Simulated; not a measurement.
**TiAgHg2: convergence with smearing width**

Input of the first run (smearing width 0.3 eV); the others differ in this setting and in those tied to it:

Contents of input.yaml:

```yaml
crystal:
  lattice:
    - [4.15, 0.0, 0.0]
    - [0.0, 4.15, 0.0]
    - [0.0, 0.0, 4.06]
  atoms:
    - { symbol: Hg, position: [0.502569, 0.004127, 0.510603] }
    - { symbol: Hg, position: [-0.00711, 0.489296, 0.497752] }
    - { symbol: Ag, position: [0.012456, 0.001289, 0.00059] }
    - { symbol: Ti, position: [0.495476, 0.493855, 0.007114] }
hamiltonian:
  xc: r2scan
  pseudopotentials: { kind: nc, accuracy: standard }
kpoints:
  mp_grid: { grid: [5, 5, 5] }
scf:
  occupations: { method: cold, width: 0.3 }
output:
  forces: true
  stress: true
  eigenvalues: true
```

Potentials or basis: PseudoDojo standard (PBE files).

Run with:

```sh
$ dft run input.yaml --threads 2 --pin off --max-ram 5632MiB --backend cpu --events-out ev --progress --plain --runs-dir out
```

The cell isn't the ideal one: atoms moved at random, drawn with an rms of 0.05 Å.

Hardware: 2 threads of Arm Neoverse V2, with other jobs on the host.

Problem. The values tried are 0.3 eV, 0.2 eV, 0.15 eV, 0.1 eV, 0.05 eV, 0.025 eV, 0.01 eV, 0.005 eV, loosest first. From which on does the energy stay within 1 meV/atom of the tightest run that finished?

Solution. From 0.15 eV on.

```tsv
smearing width	energy less the tightest run, at zero smearing (meV/atom)	pressure (GPa)	largest force (eV/Å)	SCF cycles	CPU time (s)	peak memory (GiB)
0.3 eV	2.79	10.41	0.440	10	130	0.91
0.2 eV	1.97	10.33	0.438	10	130	0.91
0.15 eV	0.77	10.30	0.437	10	130	0.91
0.1 eV	0.03	10.29	0.437	10	130	0.91
0.05 eV	-0.01	10.27	0.437	10	120	0.91
0.025 eV	-0.04	10.30	0.437	10	130	0.91
0.01 eV	-0.01	10.30	0.437	10	130	0.9
0.005 eV	0.00	10.30	0.437	10	140	0.91
```

Against the tightest run, the pressure stays within 0.1 GPa from 0.2 eV on; the largest force stays within 0.005 eV/Å from 0.3 eV on. Narrower smearing needs a denser k mesh, so at a fixed mesh the narrowest width isn't the most accurate. The tightest run that finished is the yardstick and may itself not be fully converged.

Caveat, for the tightest run too: the meta-GGA runs on potentials made for a GGA; the potentials were made for another functional, which shifts forces and pressure. Spin-orbit coupling is left out, which matters for the levels of Hg.
